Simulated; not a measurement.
# C5H5Cl2F3O3Ti: a spread of methods and bases, part 2 of 2

Gaussian basis; the settings change from run to run. Earlier steps stand in the parts before.

### 6 B97/6-31G*

Set apart from the defaults: coordinates scaled by 0.96, a grid of angular degree 23, high accuracy.

The input, in.yaml:

```yaml
crystal:
  periodic: [false, false, false]
  atoms:
    - {symbol: C, position_ang: [-1.847810, -0.851062, 1.712011]}
    - {symbol: C, position_ang: [-0.806267, -0.439943, 0.819501]}
    - {symbol: C, position_ang: [-0.953755, 0.674131, 0.059319]}
    - {symbol: C, position_ang: [0.003163, 1.029931, -0.765650]}
    - {symbol: C, position_ang: [-0.159840, 2.203399, -1.635033]}
    - {symbol: F, position_ang: [0.758921, 3.057042, -1.399558]}
    - {symbol: F, position_ang: [-1.290808, 2.776329, -1.456403]}
    - {symbol: F, position_ang: [-0.081755, 1.853434, -2.860683]}
    - {symbol: O, position_ang: [1.080748, 0.473259, -0.915830]}
    - {symbol: Ti, position_ang: [1.967051, -0.971692, -0.120020]}
    - {symbol: O, position_ang: [1.730344, -2.635066, -0.424492]}
    - {symbol: Cl, position_ang: [3.625539, -0.675227, -1.411077]}
    - {symbol: Cl, position_ang: [2.816833, -0.562564, 1.770520]}
    - {symbol: O, position_ang: [0.181998, -1.125170, 0.773777]}
    - {symbol: H, position_ang: [-2.667422, -0.203627, 1.693043]}
    - {symbol: H, position_ang: [-2.158828, -1.819568, 1.456288]}
    - {symbol: H, position_ang: [-1.457799, -0.899929, 2.684535]}
    - {symbol: H, position_ang: [-1.825190, 1.230191, 0.113096]}
    - {symbol: H, position_ang: [1.044559, -3.118092, -0.039007]}
basis:
  gaussian: {orbitals: "6-31G*", final_grid: {core_spheres: 8, valence_spheres: 7, degree: 23}}
hamiltonian: {xc: {name: B97}}
accuracy: high
output: {forces: true}
```

The run is started by

```
$ dft run in.yaml --threads 11 --pin off --events-out ev --progress --plain --max-ram 110592MiB --backend cpu
```

Output, shortened:

```text
Functional definition: B97
  name "B97"
  cite "Becke, J. Chem. Phys. 107, 8554 (1997) doi:10.1063/1.475007"
[...]
      + integral(e_c_pw_opposite_spin*poly(b97_u_opposite, cos0, cos1, cos2))
5763 factors; integrals over basis functions are off by at most 1.2e-7 eV
[...]
mean field -67708.51284370 eV, -2488.2419525277 hartree, gradient 2.1e-8 eV, S^2 0.000000; 0 other end points of the search recorded, 0 dependent functions left out
[...]
reference -67708.51284825 eV, -2488.2419526948 hartree; 71, 71 occupied and 178, 178 virtual orbitals, 5763 factors
Total energy: -67708.51284825 eV, -2488.2419526948 hartree
Atom 0 at    -1.847810    -0.851062     1.712011 Å, force    -0.728850    -0.149572     0.511384 eV/Å
Atom 1 at    -0.806267    -0.439943     0.819501 Å, force    -2.308375     1.046957     0.511954 eV/Å
[...]
Atom 9 at     1.967051    -0.971692    -0.120020 Å, force    -0.146176     0.650845    -0.001972 eV/Å
Atom 10 at     1.730344    -2.635066    -0.424492 Å, force     1.591668    -1.297703    -1.615084 eV/Å
Atom 11 at     3.625539    -0.675227    -1.411077 Å, force     1.904698     0.297291    -1.467603 eV/Å
Atom 12 at     2.816833    -0.562564     1.770520 Å, force     0.997297     0.449969     2.136959 eV/Å
Atom 13 at     0.181998    -1.125170     0.773777 Å, force     3.622722    -3.286852     0.261233 eV/Å
Atom 14 at    -2.667422    -0.203627     1.693043 Å, force    -1.571339     1.115138     0.054221 eV/Å
Atom 15 at    -2.158828    -1.819568     1.456288 Å, force    -0.645613    -1.758131    -0.376214 eV/Å
Atom 16 at    -1.457799    -0.899929     2.684535 Å, force     0.604974    -0.119003     1.802875 eV/Å
Atom 17 at    -1.825190     1.230191     0.113096 Å, force    -1.655588     1.042101     0.115732 eV/Å
Atom 18 at     1.044559    -3.118092    -0.039007 Å, force    -2.007387    -1.492925     1.106443 eV/Å
Dipole moment:    -1.420317    -0.152504     0.410671 e Å
```

Wall time 13 s (11 threads of AMD EPYC 7R13, shared host); peak memory 2.6 GiB.

Largest force 4.899 eV/Å, dipole 7.14 D.

### 7 BLYP/def2-TZVPP

Set apart from the defaults: charge -1, multiplicity 2, restricted open-shell orbitals.

The input, in.yaml:

```yaml
crystal:
  periodic: [false, false, false]
  atoms:
    - {symbol: C, position_ang: [-1.924802, -0.886523, 1.783345]}
    - {symbol: C, position_ang: [-0.839862, -0.458274, 0.853647]}
    - {symbol: C, position_ang: [-0.993495, 0.702220, 0.061790]}
    - {symbol: C, position_ang: [0.003294, 1.072845, -0.797552]}
    - {symbol: C, position_ang: [-0.166500, 2.295207, -1.703159]}
    - {symbol: F, position_ang: [0.790543, 3.184419, -1.457873]}
    - {symbol: F, position_ang: [-1.344592, 2.892009, -1.517087]}
    - {symbol: F, position_ang: [-0.085162, 1.930661, -2.979878]}
    - {symbol: O, position_ang: [1.125779, 0.492979, -0.953990]}
    - {symbol: Ti, position_ang: [2.049011, -1.012180, -0.125021]}
    - {symbol: O, position_ang: [1.802441, -2.744860, -0.442179]}
    - {symbol: Cl, position_ang: [3.776603, -0.703361, -1.469872]}
    - {symbol: Cl, position_ang: [2.934201, -0.586004, 1.844291]}
    - {symbol: O, position_ang: [0.189581, -1.172052, 0.806017]}
    - {symbol: H, position_ang: [-2.778565, -0.212112, 1.763587]}
    - {symbol: H, position_ang: [-2.248779, -1.895383, 1.516966]}
    - {symbol: H, position_ang: [-1.518540, -0.937426, 2.796391]}
    - {symbol: H, position_ang: [-1.901240, 1.281449, 0.117808]}
    - {symbol: H, position_ang: [1.088082, -3.248013, -0.040632]}
basis:
  gaussian: {orbitals: def2-TZVPP}
total_charge: -1
magnetization: {spin_polarized: false, initial_magnetization: 1}
hamiltonian: {xc: {name: BLYP}}
output: {forces: true}
```

The run is started by

```
$ dft run in.yaml --threads 11 --pin off --events-out ev --progress --plain --max-ram 110592MiB --backend cuda --devices 0, --max-vram 75GiB
```

Output, shortened:

```text
Functional definition: BLYP
  name "BLYP"
  cite "Becke, Phys. Rev. A 38, 3098 (1988) doi:10.1103/PhysRevA.38.3098"
  cite "Lee, Yang & Parr, Phys. Rev. B 37, 785 (1988) doi:10.1103/PhysRevB.37.785"
[...]
3136 factors; their error is unknown
[...]
mean field -67734.11535876 eV, -2489.1828276021 hartree, gradient 8.4e-6 eV, S^2 0.750000; 10 other end points of the search recorded, 0 dependent functions left out
[...]
reference -67734.11587110 eV, -2489.1828464300 hartree; 72, 71 occupied and 487, 488 virtual orbitals, 3136 factors
Total energy: -67734.11587110 eV, -2489.1828464300 hartree
Atom 0 at    -1.924802    -0.886523     1.783345 Å, force    -0.166670    -0.193338     0.217433 eV/Å
Atom 1 at    -0.839862    -0.458274     0.853647 Å, force    -1.654735     1.634034    -0.156951 eV/Å
[...]
Atom 9 at     2.049011    -1.012180    -0.125021 Å, force    -2.261772     1.076840     0.092557 eV/Å
Atom 10 at     1.802441    -2.744860    -0.442179 Å, force     0.270913    -2.070646    -0.620782 eV/Å
Atom 11 at     3.776603    -0.703361    -1.469872 Å, force     1.577593     0.184762    -1.054905 eV/Å
Atom 12 at     2.934201    -0.586004     1.844291 Å, force     1.019888     0.430107     1.555041 eV/Å
Atom 13 at     0.189581    -1.172052     0.806017 Å, force     1.991547    -1.701356     0.047924 eV/Å
Atom 14 at    -2.778565    -0.212112     1.763587 Å, force    -0.224361     0.120496     0.037605 eV/Å
Atom 15 at    -2.248779    -1.895383     1.516966 Å, force    -0.208032    -0.301757     0.024184 eV/Å
Atom 16 at    -1.518540    -0.937426     2.796391 Å, force    -0.048060    -0.040271     0.312970 eV/Å
Atom 17 at    -1.901240     1.281449     0.117808 Å, force    -0.184850     0.083187     0.030251 eV/Å
Atom 18 at     1.088082    -3.248013    -0.040632 Å, force    -0.331083    -0.082620     0.185898 eV/Å
Dipole moment:    -1.197800     0.186864     0.091802 e Å
```

It took 12 s on 1 × H100 with 11 threads of AMD EPYC 7R13, shared host; peak host memory 1.6 GiB.

Largest force 2.801 eV/Å.

### 8 r2SCAN/cc-pVTZ-DK

in.yaml, as its differences from that of step 7:

```diff
@@ -23,6 +23,4 @@
 basis:
-  gaussian: {orbitals: def2-TZVPP}
-total_charge: -1
-magnetization: {spin_polarized: false, initial_magnetization: 1}
-hamiltonian: {xc: {name: BLYP}}
+  gaussian: {orbitals: cc-pVTZ-DK}
+hamiltonian: {xc: {name: r2SCAN}}
 output: {forces: true}
```

Same command.

Output, shortened:

```text
Functional definition: r2SCAN
  name "r2SCAN"
  cite "Furness, Kaplan, Ning, Perdew & Sun, J. Phys. Chem. Lett. 11, 8208 (2020) doi:10.1021/acs.jpclett.0c02405"
  cite "Furness, Kaplan, Ning, Perdew & Sun, J. Phys. Chem. Lett. 11, 9248 (2020) doi:10.1021/acs.jpclett.0c03077"
  parent r2scan
[...]
3110 factors; their error is unknown
[...]
mean field -67933.40266145 eV, -2496.5065008940 hartree, gradient 1.5e-5 eV, S^2 0.000000; 0 other end points of the search recorded, 0 dependent functions left out
[...]
reference -67933.40268724 eV, -2496.5065018418 hartree; 71, 71 occupied and 465, 465 virtual orbitals, 3110 factors
Total energy: -67933.40268724 eV, -2496.5065018418 hartree
Relativity: scalar
Atom 0 at    -1.924802    -0.886523     1.783345 Å, force    -0.110185    -0.018882     0.077340 eV/Å
[...]
Atom 9 at     2.049011    -1.012180    -0.125021 Å, force    -0.128460     0.187620     0.066299 eV/Å
Atom 10 at     1.802441    -2.744860    -0.442179 Å, force     0.035115    -0.337909    -0.120126 eV/Å
Atom 11 at     3.776603    -0.703361    -1.469872 Å, force     0.178065     0.013981    -0.146098 eV/Å
Atom 12 at     2.934201    -0.586004     1.844291 Å, force     0.098415     0.042360     0.213479 eV/Å
Atom 13 at     0.189581    -1.172052     0.806017 Å, force     0.440267    -0.332453    -0.004441 eV/Å
Atom 14 at    -2.778565    -0.212112     1.763587 Å, force     0.020101    -0.023799     0.006062 eV/Å
Atom 15 at    -2.248779    -1.895383     1.516966 Å, force     0.006889     0.013446     0.023264 eV/Å
Atom 16 at    -1.518540    -0.937426     2.796391 Å, force    -0.017433    -0.014936    -0.016371 eV/Å
Atom 17 at    -1.901240     1.281449     0.117808 Å, force     0.018314    -0.006632    -0.005043 eV/Å
Atom 18 at     1.088082    -3.248013    -0.040632 Å, force    -0.068223    -0.023138     0.039883 eV/Å
Dipole moment:    -1.355984    -0.194505     0.476306 e Å
```

Wall time 3.6 s (1 × H100 with 11 threads of AMD EPYC 7R13, shared host); peak host memory 1.2 GiB.

Largest force 0.552 eV/Å, dipole 6.97 D.

### 9 All runs side by side

```
              level  charge  multiplicity  geometry  functions  energy (eV)   time
r2SCAN0/aug-pcseg-2       0             1   relaxed        802   -67720.377  6.5 s
     B97/def2-mTZVP       0             1   relaxed        316   -67720.898  2.2 s
           HF/6-31G       0             1   relaxed        164   -67549.878  1.3 s
   wB97X/def2-mTZVP       0             1   relaxed        316   -67728.346  2.9 s
         B97/6-31G*       0             1    scaled        249   -67708.513   13 s
    BLYP/def2-TZVPP      -1             2   relaxed        559   -67734.116   12 s
  r2SCAN/cc-pVTZ-DK       0             1   relaxed        536   -67933.403  3.6 s
```

### 10 Outcome

This closing draws on all 2 parts.

| quantity | value |
| --- | --- |
| runs | 7 |
| quickest | HF/6-31G, 1.3 s |
| slowest | B97/6-31G*, 13 s |
| spread of total energies, same state and geometry | 383.5 eV |
| dipole, same state and geometry | 6.97 to 7.31 D |

What this shows: Run time spans a factor of 10, from HF/6-31G to B97/6-31G*. The jobs differ in tasks and options as well as level. Total energies at one charge and spin differ by 384 eV between levels, so only differences within one level mean anything. Some of these runs are scalar-relativistic and others not, which shifts the totals of all-electron atoms past neon by eV; core potentials, where a basis has them, take the core out of the total altogether. At the PBE0-D4/def2-TZVP geometry and in the same state, runs without warnings or point charges leave forces up to 0.55 eV/Å (r2SCAN/cc-pVTZ-DK), against 4.9 eV/Å where the atoms were moved. At that geometry and state the dipole changes by 5 % between the lowest and highest value.
